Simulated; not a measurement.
# CrIr (P-6m2): convergence with k mesh

Aim: find how far k mesh must go before the results for CrIr settle, at PBEsol. This setting moves, with any that are tied to it; all else stays.

All numbers are computed with an electronic-structure code; they aren't measurements. Logs are shortened: lines on timing, memory, paths and dates and some standing lists are left out, and cuts for length are marked.

## (1) The crystal as given

It takes space group P-6m2 (No. 187, hexagonal). Conventional cell: a = 2.668 Å, b = 2.668 Å, c = 4.200 Å, α = 90.00°, β = 90.00°, γ = 120.00°. Ir (site symmetry -6m2) is surrounded by 6 Cr at 2.60 Å and 6 Ir at 2.67 Å. Cr (site symmetry -6m2) has 6 Ir at 2.60 Å and 6 Cr at 2.67 Å as nearest neighbours.

The cell comes from a database or a generator and needn't be the stable form of this composition.

## (2) With k mesh 4 × 4 × 2

File input.yaml:

```yaml
crystal:
  lattice:
    - [2.6675331477, 0.0, 0.0]
    - [-1.3337665739, 2.3101514714, 0.0]
    - [0.0, 0.0, 4.19974315]
  atoms:
    - { symbol: Ir, position: [0.3333333333, 0.6666666667, 0.5], spin: 0.6 }
    - { symbol: Cr, position: [0.6666666667, 0.3333333333, 0.0], spin: 3.0 }
hamiltonian:
  xc: pbesol
  pseudopotentials: { kind: paw }
magnetization:
  spin_polarized: true
kpoints:
  mp_grid: { grid: [4, 4, 2] }
scf:
  occupations: { method: gaussian, width: 0.05 }
output:
  forces: true
  stress: true
  eigenvalues: true
```

Potentials or basis: built-in PAW.

Launch:

```
$ dft run input.yaml --threads 2 --pin off --max-ram 5632MiB --backend cpu --events-out ev --progress --plain --runs-dir out
```

Wall time 1.1 s (2 threads of Arm Neoverse V2, shared host); peak memory 0.29 GiB.

What came out:

- Free energy: -15148.7295 eV
- Pressure: -7.9 GPa
- Band gap on the k mesh: none (metal or under the smearing width)
- Net moment: 0.00 μB per cell
- Absolute moment: 0.00 μB per cell

## (3) With k mesh 4 × 4 × 3

input.yaml, as its differences from that of step 2:

```diff
@@ -14,3 +14,3 @@
 kpoints:
-  mp_grid: { grid: [4, 4, 2] }
+  mp_grid: { grid: [4, 4, 3] }
 scf:
```

Potentials or basis: built-in PAW.

Launch:

```
$ dft run input.yaml --threads 2 --pin off --max-ram 5632MiB --backend cpu --events-out ev --progress --plain --runs-dir out
```

Run time: 1.1 s. Hardware: 2 threads of Arm Neoverse V2, shared host; peak memory 0.29 GiB.

What came out:

| Property | Result |
| --- | --- |
| Free energy | -15148.7173 eV |
| Pressure | -7.1 GPa |
| Band gap on the k mesh | none (metal or under the smearing width) |
| Net moment | 0.32 μB per cell |
| Absolute moment | 0.33 μB per cell |
| Site moments | Ir +0.02; Cr +0.29 μB |

## (4) With k mesh 5 × 5 × 3

input.yaml, as its differences from that of step 3:

```diff
@@ -14,3 +14,3 @@
 kpoints:
-  mp_grid: { grid: [4, 4, 3] }
+  mp_grid: { grid: [5, 5, 3] }
 scf:
```

Launch:

```
$ dft run input.yaml --threads 2 --pin off --max-ram 5632MiB --backend cpu --events-out ev --progress --plain --runs-dir out
```

Wall time 1.3 s (2 threads of Arm Neoverse V2, shared host); peak memory 0.29 GiB.

Results:

| Item | Value |
| --- | --- |
| Free energy | -15148.3770 eV |
| Pressure | -4.4 GPa |
| Band gap on the k mesh | none (metal or under the smearing width) |
| Net moment | 0.00 μB per cell |
| Absolute moment | 0.00 μB per cell |

## (5) With k mesh 7 × 7 × 4

input.yaml, as its differences from that of step 4:

```diff
@@ -14,3 +14,3 @@
 kpoints:
-  mp_grid: { grid: [5, 5, 3] }
+  mp_grid: { grid: [7, 7, 4] }
 scf:
```

Launch:

```
$ dft run input.yaml --threads 2 --pin off --max-ram 5632MiB --backend cpu --events-out ev --progress --plain --runs-dir out
```

Run time: 2.4 s. Hardware: 2 threads of Arm Neoverse V2, shared host; peak memory 0.31 GiB.

What came out:

```
Free energy            : -15148.5557 eV
Pressure               : -5.6 GPa
Band gap on the k mesh : none (metal or under the smearing width)
Net moment             : 0.00 μB per cell
Absolute moment        : 0.00 μB per cell
```

## (6) With k mesh 8 × 8 × 5

input.yaml, as its differences from that of step 5:

```diff
@@ -14,3 +14,3 @@
 kpoints:
-  mp_grid: { grid: [7, 7, 4] }
+  mp_grid: { grid: [8, 8, 5] }
 scf:
```

Potentials or basis: built-in PAW.

Launch:

```
$ dft run input.yaml --threads 2 --pin off --max-ram 5632MiB --backend cpu --events-out ev --progress --plain --runs-dir out
```

Run time: 2.8 s. Hardware: 2 threads of Arm Neoverse V2, shared host; peak memory 0.32 GiB.

Results (log left out):

```yaml
Free_energy: -15148.4771 eV
Pressure: -4.7 GPa
Band_gap_on_the_k_mesh: none (metal or under the smearing width)
Net_moment: 0.33 μB per cell
Absolute_moment: 0.33 μB per cell
Site_moments: Ir +0.03; Cr +0.26 μB
```

## (7) With k mesh 10 × 10 × 6

input.yaml, as its differences from that of step 6:

```diff
@@ -14,3 +14,3 @@
 kpoints:
-  mp_grid: { grid: [8, 8, 5] }
+  mp_grid: { grid: [10, 10, 6] }
 scf:
```

Launch:

```
$ dft run input.yaml --threads 2 --pin off --max-ram 5632MiB --backend cpu --events-out ev --progress --plain --runs-dir out
```

Run time: 11 s. Hardware: 2 threads of Arm Neoverse V2, shared host; peak memory 0.35 GiB.

It converged, with:

```yaml
Free_energy: -15148.5205 eV
Pressure: -5.3 GPa
Band_gap_on_the_k_mesh: none (metal or under the smearing width)
Net_moment: 0.00 μB per cell
Absolute_moment: 0.00 μB per cell
```

## (8) With k mesh 13 × 13 × 7

input.yaml, as its differences from that of step 7:

```diff
@@ -14,3 +14,3 @@
 kpoints:
-  mp_grid: { grid: [10, 10, 6] }
+  mp_grid: { grid: [13, 13, 7] }
 scf:
```

Launch:

```
$ dft run input.yaml --threads 2 --pin off --max-ram 5632MiB --backend cpu --events-out ev --progress --plain --runs-dir out
```

Wall time 6 s (2 threads of Arm Neoverse V2, shared host); peak memory 0.39 GiB.

It converged, with:

| Item | Value |
| --- | --- |
| Free energy | -15148.5187 eV |
| Pressure | -5.3 GPa |
| Band gap on the k mesh | none (metal or under the smearing width) |
| Net moment | 0.00 μB per cell |
| Absolute moment | 0.00 μB per cell |

## (9) With k mesh 16 × 16 × 9

input.yaml, as its differences from that of step 8:

```diff
@@ -14,3 +14,3 @@
 kpoints:
-  mp_grid: { grid: [13, 13, 7] }
+  mp_grid: { grid: [16, 16, 9] }
 scf:
```

Potentials or basis: built-in PAW.

Launch:

```
$ dft run input.yaml --threads 2 --pin off --max-ram 5632MiB --backend cpu --events-out ev --progress --plain --runs-dir out
```

It took 10 s on 2 threads of Arm Neoverse V2, shared host; peak memory 0.45 GiB.

Results (log left out):

```
Free energy            : -15148.5163 eV
Pressure               : -5.1 GPa
Band gap on the k mesh : none (metal or under the smearing width)
Net moment             : 0.00 μB per cell
Absolute moment        : 0.00 μB per cell
```

## (10) With k mesh 19 × 19 × 10

input.yaml, as its differences from that of step 9:

```diff
@@ -14,3 +14,3 @@
 kpoints:
-  mp_grid: { grid: [16, 16, 9] }
+  mp_grid: { grid: [19, 19, 10] }
 scf:
```

Potentials or basis: built-in PAW.

Launch:

```
$ dft run input.yaml --threads 2 --pin off --max-ram 5632MiB --backend cpu --events-out ev --progress --plain --runs-dir out
```

Log:

```text
Warning: RAYON_NUM_THREADS=2 ignored (pool sized by the plan → 2); use --threads N
Engine: dft, aarch64-unknown-linux-gnu
Pseudopotentials: kind: paw
Pseudopotential: Ir, paw, valence charge 17, recommended cutoff 420 eV (normal), Ir.paw
Pseudopotential: Cr, paw, valence charge 14, recommended cutoff 420 eV (normal), Cr.paw
Functional definition: PBEsol
  exchange = pbesol_x
  correlation = pbesol_c
Crystal: 2 atoms, lattice volume = 25.881 Å³
Basis set: ecut = 420 eV, 537 PW (Γ), exchange–correlation on 36×36×60 points (8 copies of the dense FFT grid, shifted against one another)
Bands: 22, of which v1, the nominal top of the filled ones, is band 16 counted from 1 (15 counted from 0)
Symmetry: 12 space group operations
Space group: P-6m2 (ITA 187), of the structure as read, at distance tolerance 3.0e-5 Å
Magnetic group: BNS 187.209 (UNI 1439), of the structure as read, at distance tolerance 3.0e-5 Å
k-points: 240 of 3610 (time reversal used)
Non-local potential: Ir, projectors of the file, l = 0: 3, l = 1: 2, l = 2: 2, l = 3: 1
Non-local potential: Cr, projectors of the file, l = 0: 3, l = 1: 2, l = 2: 3, l = 3: 1
PAW form: soft (Blöchl's): semilocal exchange-correlation on the pseudo side does not see the compensation charge
PAW frozen core: Ir, regenerated for the run's functional, and the local potential with it (the file was generated under x = pbe(κ = 0.804, μ = 0.2195149727645171), c = pbe(β = 0.06672455060314922))
PAW frozen core: Cr, regenerated for the run's functional, and the local potential with it (the file was generated under x = pbe(κ = 0.804, μ = 0.2195149727645171), c = pbe(β = 0.06672455060314922))
PAW one-centre angular grid: Ir, 590 points (default); XC on 64 Gauss nodes
PAW one-centre angular grid: Cr, 590 points (default); XC on 64 Gauss nodes
Initial density: superposition of atomic densities (chi_scale 0.1, normalization cell)
Starting moments: Σ|m| = 3.6 μB on 2 of 2 sites
Initial wavefunctions: pseudopotential atomic-orbital guess
Functional: x = pbesol(κ = 0.804, μ = 0.12345679012345678), c = pbesol(β = 0.046)
SCF iter   1: F=—  HF=-15151.830751 eV  |F-HF|=—  |Δ(HF+E_count)|=         —  Δρ=2.30e-1 (↑2.30e-1 ↓8.30e-2)  dr2=7.60e0  dr2_m=5.22e0  M=0.324 μB ∫|m|=0.366 μB  β_m=0.30  ethr=3.10e-3  ⟨swp⟩=4.4  Hψ=39458  notcnv=0
Mixer restart at iter 1: flushing history
preconditioner: auto → none  [metal: Δε(μ)=0.002 eV  Ē_g=9.097 eV  σ=0.050 eV  W_gap=0.02  n_scr=8 (ndim 8)  ℏωp=28.3 eV  f_vac=0.000  D(μ)=1.34/eV (n_scr^D=10)  sad-step TF]
SCF iter   2: F=—  HF=-15149.568491 eV  |F-HF|=—  |Δ(HF+E_count)|=    2.26e0  Δρ=1.44e-1 (↑1.44e-1 ↓6.92e-2)  dr2=2.33e0  dr2_m=2.48e0  M=0.327 μB ∫|m|=0.374 μB  β_m=0.54  ethr=3.10e-3  ⟨swp⟩=2.0  Hψ=21662  notcnv=0  defer=898
SCF iter   3: F=—  HF=-15148.540930 eV  |F-HF|=—  |Δ(HF+E_count)|=    1.03e0  Δρ=4.20e-2 (↑4.20e-2 ↓1.65e-2)  dr2=4.80e-1  dr2_m=1.75e-1  M=0.138 μB ∫|m|=0.176 μB  β_m=0.57  ethr=3.10e-3  ⟨swp⟩=2.3  Hψ=18026  notcnv=0  defer=903
SCF iter   4: F=—  HF=-15148.474675 eV  |F-HF|=—  |Δ(HF+E_count)|=   6.63e-2  Δρ=2.31e-2 (↑1.42e-2 ↓2.31e-2)  dr2=6.57e-1  dr2_m=6.04e-3  M=0.075 μB ∫|m|=0.100 μB  β_m=0.43  ethr=1.55e-3  ⟨swp⟩=2.5  Hψ=18425  notcnv=0  defer=908
SCF iter   5: F=—  HF=-15148.488056 eV  |F-HF|=—  |Δ(HF+E_count)|=   1.34e-2  Δρ=1.01e-2 (↑3.74e-3 ↓1.01e-2)  dr2=8.39e-2  dr2_m=2.61e-3  M=0.036 μB ∫|m|=0.051 μB  β_m=0.71  ethr=1.55e-3  ⟨swp⟩=2.0  Hψ=16432  notcnv=0  defer=892
SCF iter   6: F=—  HF=-15148.515131 eV  |F-HF|=—  |Δ(HF+E_count)|=   2.71e-2  Δρ=1.54e-3 (↑7.77e-4 ↓1.54e-3)  dr2=7.10e-4  dr2_m=1.03e-4  M=-0.002 μB ∫|m|=0.003 μB  β_m=0.67  ethr=2.71e-4  ⟨swp⟩=2.2  Hψ=14997  notcnv=0  defer=892
SCF iter   7: F=—  HF=-15148.514880 eV  |F-HF|=—  |Δ(HF+E_count)|=   2.51e-4  Δρ=4.27e-4 (↑4.27e-4 ↓2.58e-4)  dr2=1.49e-4  dr2_m=6.81e-6  M=0.000 μB ∫|m|=0.001 μB  β_m=0.73  ethr=2.29e-6  ⟨swp⟩=2.2  Hψ=20700  notcnv=0  defer=886
SCF iter   8: F=—  HF=-15148.514922 eV  |F-HF|=—  |Δ(HF+E_count)|=   4.27e-5  Δρ=8.34e-5 (↑8.34e-5 ↓7.56e-5)  dr2=4.74e-6  dr2_m=9.47e-7  M=0.000 μB ∫|m|=0.000 μB  β_m=0.80  ethr=4.82e-7  ⟨swp⟩=2.0  Hψ=11880  notcnv=0  defer=886
SCF iter   9: F=—  HF=-15148.514921 eV  |F-HF|=—  |Δ(HF+E_count)|=   1.19e-6  Δρ=3.20e-5 (↑2.95e-5 ↓3.20e-5)  dr2=1.20e-6  dr2_m=3.78e-8  M=0.000 μB ∫|m|=0.000 μB  β_m=0.79  ethr=1.53e-8  ⟨swp⟩=2.2  Hψ=14087  notcnv=0  defer=886
SCF iter  10: F=—  HF=-15148.514922 eV  |F-HF|=—  |Δ(HF+E_count)|=   3.62e-7  Δρ=6.42e-6 (↑5.01e-6 ↓6.42e-6)  dr2=2.50e-9  dr2_m=7.21e-9  M=0.000 μB ∫|m|=0.000 μB  β_m=0.80  ethr=3.86e-9  ⟨swp⟩=2.1  Hψ=12665  notcnv=0  defer=886
SCF iter  11: F=—  HF=-15148.514922 eV  |F-HF|=—  |Δ(HF+E_count)|=  3.64e-12  Δρ=4.57e-6 (↑4.57e-6 ↓2.70e-6)  dr2=1.90e-8  dr2_m=3.06e-10  M=0.000 μB ∫|m|=0.000 μB  β_m=0.80  ethr=8.08e-12  ⟨swp⟩=2.1  Hψ=17886  notcnv=0  defer=886
SCF iter  12: F=—  HF=-15148.514922 eV  |F-HF|=—  |Δ(HF+E_count)|=   2.79e-9  Δρ=3.07e-7 (↑3.07e-7 ↓2.73e-7)  dr2=3.97e-11  dr2_m=1.02e-11  M=0.000 μB ∫|m|=0.000 μB  β_m=0.86  ethr=8.08e-12  ⟨swp⟩=2.0  Hψ=15726  notcnv=0  defer=886
SCF iter  13: F=-15148.514922 eV  HF=-15148.514922 eV  |F-HF|=2.29e-10  |Δ(HF+E_count)|=  4.73e-11  Δρ=4.31e-7 (↑4.31e-7 ↓3.61e-7)  dr2=2.48e-10  dr2_m=4.26e-13  M=0.000 μB ∫|m|=0.000 μB  ethr=1.00e-12  ⟨swp⟩=5.7  Hψ=33953  notcnv=0
SCF 1 converged in 13 iterations: F = -15148.514922 eV  dr2 = 2.48e-10
WARN: the starting moments were not kept: the SCF closed with an absolute magnetisation of 8.9e-7 μB, where they sum to 3.6 μB in size (2 sites). That is at most 0.1 of that sum. Measured as dr2_m measures the in/out step, that magnetisation stands 4.8e-13 eV from none, at or under the dr2_threshold of 1.0e-7 eV: it is no larger than a step whose dr2_m would equal this threshold. The system may hold no moment; this SCF shows only that its start led to no more than that. To try another start: raise the starting moments (crystal.atoms[].spin, magnetization.per_species, magnetization.initial_magnetization, or on a non-collinear deck that types none of these the spinor_matrix: blocks that start its atoms; where the total moment is fixed, keep their sum and leave initial_magnetization as it is; typed ones take the place of any that the run laid by itself, positive ones on a crystal's lanthanoids without a Hubbard term where scf.initial_density.shell_occupations: [] is typed) or, if the notice of its spin-set hold's release reads "site moments contracting" or "site moments show no strong build", lengthen the hold (scf.mixing.spin_hold: { on: { confirm: 4 } }). Each may lead to a state that holds a moment. A second SCF, from the converged charge density, with the starting moments and any scf.initial_density.shell_occupations laid on it anew, would have followed, and was not run: the deck does not ask for one (magnetization.retry_lost_moments is false, the default). To let it run, set magnetization.retry_lost_moments: true and run the deck again, where that key's refused combinations let it; where memory then withholds it, that run's warning says so.
SCF converged after 13 iterations
Magnetization: 0.0000 μB (15.5000 up, 15.5000 down)
Absolute magnetization: 0.0000 μB (∫|ρ↑−ρ↓|, with the PAW one-centre terms)
Spin contamination: 0.0000 ħ² per cell (⟨S²⟩ above its minimum at these occupations)
Per-site moments (μB) at R_I (Å): [(-1.661464467427456e-7, 1.074194010417481), (5.48587873713094e-7, 1.074194010417481)]
Free energy (F): -15148.514922 eV
Harris-Foulkes:  -15148.514922 eV  (|F-HF|=2.29e-10)
Internal energy: -15148.512124 eV  (E = F + TS)
E sigma→0 (E₀):  -15148.513523 eV
Entropy (-TS):   -0.002798 eV (-1.399 meV/atom)
Fermi energy:    22.461863 eV
--- Per-component energies (eV) ---
  E_band       = -236.332889
  E_kinetic    = 965.999741
  E_local      = -2268.735517  (includes V_loc(G=0)·N_el)
  E_nonlocal   = 155.368892
  E_hartree    = 930.860865
  E_xc         = -405.842964
  E_vxc        = -478.252256  (∫ρ·V_xc dr)
  E_paw        = -10255.284635  (= ΣΔE_a)
  E_vpaw       = -472.436165  (= ΣTr[D̂ρ^β])
  E_aug_tail   = 0.000390  (compensation charges beyond the density's cutoff)
  E_ewald      = -4271.304179
  E_core_change = 0.425284  (= ΣΔE_core)
  E_smearing   = -0.002798  (= −TS)
  E_closure    = 0.000000  (closes the sum)
  Σ components = -15148.514922   (vs F -15148.514922, Δ=0.00e0)
--- Forces (eV/Å), atoms counted from 1 ---
  atom   1  Ir    -0.00000000     0.00000000     0.00000000
  atom   2  Cr     0.00000000     0.00000000     0.00000000
  max |Σ_I F_I| component: 9.25e-18 eV/Å
--- Stress (GPa, compression-positive) ---
       -4.859717      -0.000000      -0.000000
       -0.000000      -4.859717       0.000000
       -0.000000       0.000000      -5.598021
  P = ⅓ Tr σ = -5.1058 GPa (-51.058 kbar)
--- Band table (eV; the first three rows and the last of 480) ---
  k-point 0 ↑: bands = ["-70.2401", "-48.9083", "-27.0648", "-26.7633", "-26.7633", "-20.4364", "-20.0749", "-20.0749", "12.5105", "16.0161", "19.0441", "19.0441", "21.1566", "21.3241", "21.3241", "22.1694", "22.1694", "22.8384", "24.0316", "24.0316", "31.4696", "37.4182"]
  k-point 1 ↑: bands = ["-70.2401", "-48.9084", "-27.0624", "-26.7632", "-26.7632", "-20.4407", "-20.0750", "-20.0750", "12.5950", "16.0606", "19.0237", "19.0237", "21.0663", "21.2822", "21.2822", "22.2456", "22.2456", "22.5083", "24.0389", "24.0389", "31.9635", "37.3244"]
  k-point 2 ↑: bands = ["-70.2401", "-48.9087", "-27.0561", "-26.7631", "-26.7631", "-20.4520", "-20.0753", "-20.0753", "12.8292", "16.1943", "18.9743", "18.9743", "20.7092", "21.1702", "21.1702", "21.8418", "22.4636", "22.4636", "24.0366", "24.0366", "33.2045", "37.1353"]
  k-point 239 ↓: bands = ["-70.1770", "-48.8274", "-27.3123", "-27.2355", "-26.9363", "-20.4014", "-20.3877", "-20.3553", "17.2968", "17.9499", "18.0225", "18.4260", "18.6935", "21.1149", "21.9317", "22.3956", "23.7827", "24.1676", "29.0266", "30.0591", "30.8459", "32.0009"]
```

Wall time 17 s (2 threads of Arm Neoverse V2, shared host); peak memory 0.53 GiB.

Results:

```
Free energy            : -15148.5149 eV
Pressure               : -5.1 GPa
Band gap on the k mesh : none (metal or under the smearing width)
Net moment             : 0.00 μB per cell
Absolute moment        : 0.00 μB per cell
```

## (11) Result

```tsv
k mesh	energy less the tightest run, at zero smearing (meV/atom)	pressure (GPa)	absolute moment (μB)	SCF cycles	CPU time (s)	peak memory (GiB)
4 × 4 × 2	-107.38	-7.93	0.00	14	2	0.29
4 × 4 × 3	-101.18	-7.08	0.33	10	1.9	0.29
5 × 5 × 3	69.20	-4.42	0.00	13	2.4	0.29
7 × 7 × 4	-20.35	-5.59	0.00	13	4.5	0.31
8 × 8 × 5	19.12	-4.69	0.33	13	5.2	0.32
10 × 10 × 6	-2.47	-5.27	0.00	40	22	0.35
13 × 13 × 7	-2.01	-5.25	0.00	12	12	0.39
16 × 16 × 9	-0.77	-5.14	0.00	12	20	0.45
19 × 19 × 10	0.00	-5.11	0.00	13	33	0.53
```

Against the tightest run, the energy stays within 1 meV/atom from 16 × 16 × 9 on; the pressure stays within 0.1 GPa from 16 × 16 × 9 on; the absolute moment stays within 0.02 μB from 10 × 10 × 6 on. Meshes of other sizes hit other points, so gaps and Fermi surfaces needn't settle smoothly. The tightest run that finished is the yardstick and may itself not be fully converged.

Caveats: the starting moments collapsed, and a magnetic state may lie lower; the PAW data sets come from PBE, with cores solved anew for the run's functional, which leaves a small shift of forces and pressure; the starting moments weren't kept.
